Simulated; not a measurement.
# GaNH₂ (triplet): PBE, BLYP, r2SCAN, B97M-V, PBE0, B3LYP over vertical spin and charge gaps, def2-QZVPP

How well do these functionals follow the top wave-function level for GaNH₂ (triplet) over vertical spin and charge gaps?

The runs use an electronic-structure code, Gaussian basis; def2-QZVPP, all electrons in the functionals.

To be run: PBE, BLYP, r2SCAN, B97M-V, PBE0, B3LYP, at charge 0, triplet; charge 0, singlet; charge 0, quintet; charge 1, doublet; charge 1, quartet.

10 further runs of the same task are left out: 10 set aside as unsound or not needed. Runs told in other sessions of the task aren't counted.

### 1 What is computed

The geometry is a PBE0/def2-TZVP stationary point (not a proven minimum). No spin-orbit coupling is included. The filled d shell of Ga may be among the frozen orbitals whatever the setting's name suggests.

4 atoms, charge 0, spin multiplicity 3.

Atoms are counted from 1 here; the program's logs count them from 0.

Bond lengths: N1–Ga2 1.923 Å, Ga2–H3 1.565 Å, Ga2–H4 1.565 Å. Angles: N1–Ga2–H3 117.6°, N1–Ga2–H4 117.6°, H3–Ga2–H4 124.7°.

Geometry (Å):

```xyz
4

N     0.0000    0.0000    1.6258
Ga    0.0000    0.0000   -0.2970
H     0.0000    1.3863   -1.0229
H     0.0000   -1.3863   -1.0229
```

No dispersion term is added; B97M-V holds VV10 nonlocal correlation. B3LYP takes the VWN-RPA correlation.

The geometry shown and the zero of energy belong to the point charge 0, triplet. The yardstick, RCCSD(T), and other wave-function levels (R restricted, U unrestricted, valence and pair active spaces) come from earlier runs.

### 2 PBE, charge 0, triplet

Contents of in.yaml:

```yaml
crystal:
  periodic: [false, false, false]
  atoms:
    - {symbol: N, position_ang: [0.000000, 0.000000, 1.625834]}
    - {symbol: Ga, position_ang: [0.000000, 0.000000, -0.297041]}
    - {symbol: H, position_ang: [0.000000, 1.386306, -1.022870]}
    - {symbol: H, position_ang: [0.000000, -1.386306, -1.022870]}
basis:
  gaussian: {orbitals: "def2-QZVPP.json"}
magnetization: {spin_polarized: true, initial_magnetization: 2}
hamiltonian: {xc: {name: PBE}}
output: {orbitals: {seedname: orbitals}}
```

On the command line:

```sh
$ dft run in.yaml --threads 1 --pin off --events-out ev --progress --plain --max-ram 2393MiB
```

The log of the run (excerpt; [...] marks lines left out):

```text
Functional definition: PBE
  name "PBE"
  cite "Perdew, Burke & Ernzerhof, Phys. Rev. Lett. 77, 3865 (1996) doi:10.1103/PhysRevLett.77.3865"
  parent pbe
[...]
812 factors; their error is unknown
[...]
mean field -53888.71111766 eV, -1980.3736064936 hartree, gradient 1.2e-5 eV, S^2 2.005598; 4 other end points of the search recorded, 0 dependent functions left out
reference -53888.71116295 eV, -1980.3736081580 hartree; 21, 19 occupied and 185, 187 virtual orbitals, 812 factors
Total energy: -53888.71116295 eV, -1980.3736081580 hartree
```

It took 22 s on 1 thread of Intel Xeon Platinum 8259CL at 2.50GHz, shared host; peak memory 0.39 GiB.

From the report: ⟨S²⟩ of the determinant 2.006 (pure triplet: 2.00).

### 3 PBE, charge 0, singlet

in.yaml, as its differences from that of step 2:

```diff
@@ -9,3 +9,3 @@
   gaussian: {orbitals: "def2-QZVPP.json"}
-magnetization: {spin_polarized: true, initial_magnetization: 2}
+magnetization: {spin_polarized: true, initial_magnetization: 0}
 hamiltonian: {xc: {name: PBE}}
```

The command is unchanged.

The log of the run (excerpt; [...] marks lines left out):

```text
Functional definition: PBE
  name "PBE"
  cite "Perdew, Burke & Ernzerhof, Phys. Rev. Lett. 77, 3865 (1996) doi:10.1103/PhysRevLett.77.3865"
  parent pbe
[...]
812 factors; their error is unknown
[...]
mean field -53888.29346314 eV, -1980.3582579731 hartree, gradient 6.3e-6 eV, S^2 0.963119; 11 other end points of the search recorded, 0 dependent functions left out
reference -53888.29350815 eV, -1980.3582596273 hartree; 20, 20 occupied and 186, 186 virtual orbitals, 812 factors
Total energy: -53888.29350815 eV, -1980.3582596273 hartree
```

Wall time 71 s (1 thread of Intel Xeon Platinum 8259CL at 2.50GHz, shared host); peak memory 0.5 GiB.

From the report: ⟨S²⟩ of the determinant 0.963 (pure singlet: 0.00). The determinant of PBE (⟨S²⟩ 0.96) is far from a pure spin state, so its energy mixes those of several spin states; that is harmless only where they are near-degenerate.

From charge 0, triplet: +9.6 kcal/mol.

### 4 PBE, charge 0, quintet

in.yaml, as its differences from that of step 3:

```diff
@@ -9,3 +9,3 @@
   gaussian: {orbitals: "def2-QZVPP.json"}
-magnetization: {spin_polarized: true, initial_magnetization: 0}
+magnetization: {spin_polarized: true, initial_magnetization: 4}
 hamiltonian: {xc: {name: PBE}}
```

Launched as before.

The log of the run (excerpt; [...] marks lines left out):

```text
Functional definition: PBE
  name "PBE"
  cite "Perdew, Burke & Ernzerhof, Phys. Rev. Lett. 77, 3865 (1996) doi:10.1103/PhysRevLett.77.3865"
  parent pbe
[...]
812 factors; their error is unknown
[...]
mean field -53884.54756870 eV, -1980.2205988917 hartree, gradient 2.0e-5 eV, S^2 6.006210; 10 other end points of the search recorded, 0 dependent functions left out
reference -53884.54761955 eV, -1980.2206007602 hartree; 22, 18 occupied and 184, 188 virtual orbitals, 812 factors
Total energy: -53884.54761955 eV, -1980.2206007602 hartree
```

Wall time 42 s (1 thread of Intel Xeon Platinum 8259CL at 2.50GHz, shared host); peak memory 0.45 GiB.

From the report: ⟨S²⟩ of the determinant 6.006 (pure quintet: 6.00).

From charge 0, triplet: +96.0 kcal/mol.

### 5 PBE, charge 1, doublet

in.yaml, as its differences from that of step 4:

```diff
@@ -9,3 +9,4 @@
   gaussian: {orbitals: "def2-QZVPP.json"}
-magnetization: {spin_polarized: true, initial_magnetization: 4}
+total_charge: 1
+magnetization: {spin_polarized: true, initial_magnetization: 1}
 hamiltonian: {xc: {name: PBE}}
```

Same command.

The log of the run (excerpt; [...] marks lines left out):

```text
Functional definition: PBE
  name "PBE"
  cite "Perdew, Burke & Ernzerhof, Phys. Rev. Lett. 77, 3865 (1996) doi:10.1103/PhysRevLett.77.3865"
  parent pbe
[...]
812 factors; their error is unknown
[...]
mean field -53878.33323755 eV, -1979.9922264339 hartree, gradient 2.4e-5 eV, S^2 1.407740; 13 other end points of the search recorded, 0 dependent functions left out
reference -53878.33327734 eV, -1979.9922278964 hartree; 20, 19 occupied and 186, 187 virtual orbitals, 812 factors
Total energy: -53878.33327734 eV, -1979.9922278964 hartree
```

Wall time 94 s (1 thread of Intel Xeon Platinum 8259CL at 2.50GHz, shared host); peak memory 0.51 GiB.

From the report: ⟨S²⟩ of the determinant 1.408 (pure doublet: 0.75). The determinant of PBE (⟨S²⟩ 1.41) is far from a pure spin state, so its energy mixes those of several spin states; that is harmless only where they are near-degenerate.

From charge 0, triplet: +239.3 kcal/mol.

### 6 PBE, charge 1, quartet

in.yaml, as its differences from that of step 5:

```diff
@@ -10,3 +10,3 @@
 total_charge: 1
-magnetization: {spin_polarized: true, initial_magnetization: 1}
+magnetization: {spin_polarized: true, initial_magnetization: 3}
 hamiltonian: {xc: {name: PBE}}
```

The command is unchanged.

The log of the run (excerpt; [...] marks lines left out):

```text
Functional definition: PBE
  name "PBE"
  cite "Perdew, Burke & Ernzerhof, Phys. Rev. Lett. 77, 3865 (1996) doi:10.1103/PhysRevLett.77.3865"
  parent pbe
[...]
812 factors; their error is unknown
[...]
mean field -53878.70080222 eV, -1980.0057341864 hartree, gradient 3.6e-5 eV, S^2 3.756393; 7 other end points of the search recorded, 0 dependent functions left out
reference -53878.70084380 eV, -1980.0057357145 hartree; 21, 18 occupied and 185, 188 virtual orbitals, 812 factors
Total energy: -53878.70084380 eV, -1980.0057357145 hartree
```

It took 29 s on 1 thread of Intel Xeon Platinum 8259CL at 2.50GHz, shared host; peak memory 0.4 GiB.

From the report: ⟨S²⟩ of the determinant 3.756 (pure quartet: 3.75).

From charge 0, triplet: +230.8 kcal/mol.

### 7 BLYP, charge 0, triplet

in.yaml, as its differences from that of step 6:

```diff
@@ -9,5 +9,3 @@
   gaussian: {orbitals: "def2-QZVPP.json"}
-total_charge: 1
-magnetization: {spin_polarized: true, initial_magnetization: 3}
-hamiltonian: {xc: {name: PBE}}
-output: {orbitals: {seedname: orbitals}}
+magnetization: {spin_polarized: true, initial_magnetization: 2}
+hamiltonian: {xc: {name: BLYP}}
```

The command is unchanged.

The log of the run (excerpt; [...] marks lines left out):

```text
Functional definition: BLYP
  name "BLYP"
  cite "Becke, Phys. Rev. A 38, 3098 (1988) doi:10.1103/PhysRevA.38.3098"
  cite "Lee, Yang & Parr, Phys. Rev. B 37, 785 (1988) doi:10.1103/PhysRevB.37.785"
[...]
812 factors; their error is unknown
[...]
mean field -53900.21426581 eV, -1980.7963393911 hartree, gradient 1.8e-5 eV, S^2 2.005611; 4 other end points of the search recorded, 0 dependent functions left out
reference -53900.21457911 eV, -1980.7963509046 hartree; 21, 19 occupied and 185, 187 virtual orbitals, 812 factors
Total energy: -53900.21457911 eV, -1980.7963509046 hartree
```

It took 16 s on 1 thread of Intel Xeon Platinum 8259CL at 2.50GHz, shared host; peak memory 0.39 GiB.

From the report: ⟨S²⟩ of the determinant 2.006 (pure triplet: 2.00).

### 8 BLYP, charge 0, singlet

in.yaml, as its differences from that of step 7:

```diff
@@ -9,3 +9,3 @@
   gaussian: {orbitals: "def2-QZVPP.json"}
-magnetization: {spin_polarized: true, initial_magnetization: 2}
+magnetization: {spin_polarized: true, initial_magnetization: 0}
 hamiltonian: {xc: {name: BLYP}}
```

Launched as before.

The log of the run (excerpt; [...] marks lines left out):

```text
Functional definition: BLYP
  name "BLYP"
  cite "Becke, Phys. Rev. A 38, 3098 (1988) doi:10.1103/PhysRevA.38.3098"
  cite "Lee, Yang & Parr, Phys. Rev. B 37, 785 (1988) doi:10.1103/PhysRevB.37.785"
[...]
812 factors; their error is unknown
[...]
mean field -53899.85064205 eV, -1980.7829764645 hartree, gradient 6.9e-6 eV, S^2 0.956165; 14 other end points of the search recorded, 0 dependent functions left out
reference -53899.85095504 eV, -1980.7829879664 hartree; 20, 20 occupied and 186, 186 virtual orbitals, 812 factors
Total energy: -53899.85095504 eV, -1980.7829879664 hartree
```

Wall time 85 s (1 thread of Intel Xeon Platinum 8259CL at 2.50GHz, shared host); peak memory 0.51 GiB.

From the report: ⟨S²⟩ of the determinant 0.956 (pure singlet: 0.00). The determinant of BLYP (⟨S²⟩ 0.96) is far from a pure spin state, so its energy mixes those of several spin states; that is harmless only where they are near-degenerate.

From charge 0, triplet: +8.4 kcal/mol.

### 9 BLYP, charge 0, quintet

in.yaml, as its differences from that of step 8:

```diff
@@ -9,3 +9,3 @@
   gaussian: {orbitals: "def2-QZVPP.json"}
-magnetization: {spin_polarized: true, initial_magnetization: 0}
+magnetization: {spin_polarized: true, initial_magnetization: 4}
 hamiltonian: {xc: {name: BLYP}}
```

The command is unchanged.

The log of the run (excerpt; [...] marks lines left out):

```text
Functional definition: BLYP
  name "BLYP"
  cite "Becke, Phys. Rev. A 38, 3098 (1988) doi:10.1103/PhysRevA.38.3098"
  cite "Lee, Yang & Parr, Phys. Rev. B 37, 785 (1988) doi:10.1103/PhysRevB.37.785"
[...]
812 factors; their error is unknown
[...]
mean field -53895.94482124 eV, -1980.6394401971 hartree, gradient 2.6e-5 eV, S^2 6.007109; 11 other end points of the search recorded, 0 dependent functions left out
reference -53895.94513810 eV, -1980.6394518416 hartree; 22, 18 occupied and 184, 188 virtual orbitals, 812 factors
Total energy: -53895.94513810 eV, -1980.6394518416 hartree
```

It took 36 s on 1 thread of Intel Xeon Platinum 8259CL at 2.50GHz, shared host; peak memory 0.45 GiB.

From the report: ⟨S²⟩ of the determinant 6.007 (pure quintet: 6.00).

From charge 0, triplet: +98.5 kcal/mol.

### 10 BLYP, charge 1, doublet

in.yaml, as its differences from that of step 9:

```diff
@@ -9,3 +9,4 @@
   gaussian: {orbitals: "def2-QZVPP.json"}
-magnetization: {spin_polarized: true, initial_magnetization: 4}
+total_charge: 1
+magnetization: {spin_polarized: true, initial_magnetization: 1}
 hamiltonian: {xc: {name: BLYP}}
```

The command is unchanged.

The log of the run (excerpt; [...] marks lines left out):

```text
Functional definition: BLYP
  name "BLYP"
  cite "Becke, Phys. Rev. A 38, 3098 (1988) doi:10.1103/PhysRevA.38.3098"
  cite "Lee, Yang & Parr, Phys. Rev. B 37, 785 (1988) doi:10.1103/PhysRevB.37.785"
[...]
812 factors; their error is unknown
[...]
mean field -53889.96121924 eV, -1980.4195468794 hartree, gradient 1.9e-5 eV, S^2 1.389651; 15 other end points of the search recorded, 0 dependent functions left out
reference -53889.96151149 eV, -1980.4195576193 hartree; 20, 19 occupied and 186, 187 virtual orbitals, 812 factors
Total energy: -53889.96151149 eV, -1980.4195576193 hartree
```

It took 1.8 min on 1 thread of Intel Xeon Platinum 8259CL at 2.50GHz, shared host; peak memory 0.51 GiB.

From the report: ⟨S²⟩ of the determinant 1.390 (pure doublet: 0.75). The determinant of BLYP (⟨S²⟩ 1.39) is far from a pure spin state, so its energy mixes those of several spin states; that is harmless only where they are near-degenerate.

From charge 0, triplet: +236.4 kcal/mol.

### 11 BLYP, charge 1, quartet

in.yaml, as its differences from that of step 10:

```diff
@@ -10,3 +10,3 @@
 total_charge: 1
-magnetization: {spin_polarized: true, initial_magnetization: 1}
+magnetization: {spin_polarized: true, initial_magnetization: 3}
 hamiltonian: {xc: {name: BLYP}}
```

Same command.

The log of the run (excerpt; [...] marks lines left out):

```text
Functional definition: BLYP
  name "BLYP"
  cite "Becke, Phys. Rev. A 38, 3098 (1988) doi:10.1103/PhysRevA.38.3098"
  cite "Lee, Yang & Parr, Phys. Rev. B 37, 785 (1988) doi:10.1103/PhysRevB.37.785"
[...]
812 factors; their error is unknown
[...]
mean field -53890.25285594 eV, -1980.4302643305 hartree, gradient 2.3e-5 eV, S^2 3.757402; 7 other end points of the search recorded, 0 dependent functions left out
reference -53890.25315071 eV, -1980.4302751631 hartree; 21, 18 occupied and 185, 188 virtual orbitals, 812 factors
Total energy: -53890.25315071 eV, -1980.4302751631 hartree
```

Run time: 32 s. Hardware: 1 thread of Intel Xeon Platinum 8259CL at 2.50GHz, shared host; peak memory 0.4 GiB.

From the report: ⟨S²⟩ of the determinant 3.757 (pure quartet: 3.75).

From charge 0, triplet: +229.7 kcal/mol.

### 12 r2SCAN, charge 0, triplet

in.yaml, as its differences from that of step 11:

```diff
@@ -9,4 +9,3 @@
   gaussian: {orbitals: "def2-QZVPP.json"}
-total_charge: 1
-magnetization: {spin_polarized: true, initial_magnetization: 3}
-hamiltonian: {xc: {name: BLYP}}
+magnetization: {spin_polarized: true, initial_magnetization: 2}
+hamiltonian: {xc: {name: r2SCAN}}
```

The command is unchanged.

The log of the run (excerpt; [...] marks lines left out):

```text
Functional definition: r2SCAN
  name "r2SCAN"
  cite "Furness, Kaplan, Ning, Perdew & Sun, J. Phys. Chem. Lett. 11, 8208 (2020) doi:10.1021/acs.jpclett.0c02405"
  cite "Furness, Kaplan, Ning, Perdew & Sun, J. Phys. Chem. Lett. 11, 9248 (2020) doi:10.1021/acs.jpclett.0c03077"
  parent r2scan
[...]
812 factors; their error is unknown
[...]
mean field -53897.44656891 eV, -1980.6946284061 hartree, gradient 2.7e-5 eV, S^2 2.010411; 1 other end points of the search recorded, 0 dependent functions left out
reference -53897.44658580 eV, -1980.6946290268 hartree; 21, 19 occupied and 185, 187 virtual orbitals, 812 factors
Total energy: -53897.44658580 eV, -1980.6946290268 hartree
```

It took 16 s on 1 thread of Intel Xeon Platinum 8259CL at 2.50GHz, shared host; peak memory 0.28 GiB.

From the report: ⟨S²⟩ of the determinant 2.010 (pure triplet: 2.00).

[end of part 1 of 3]
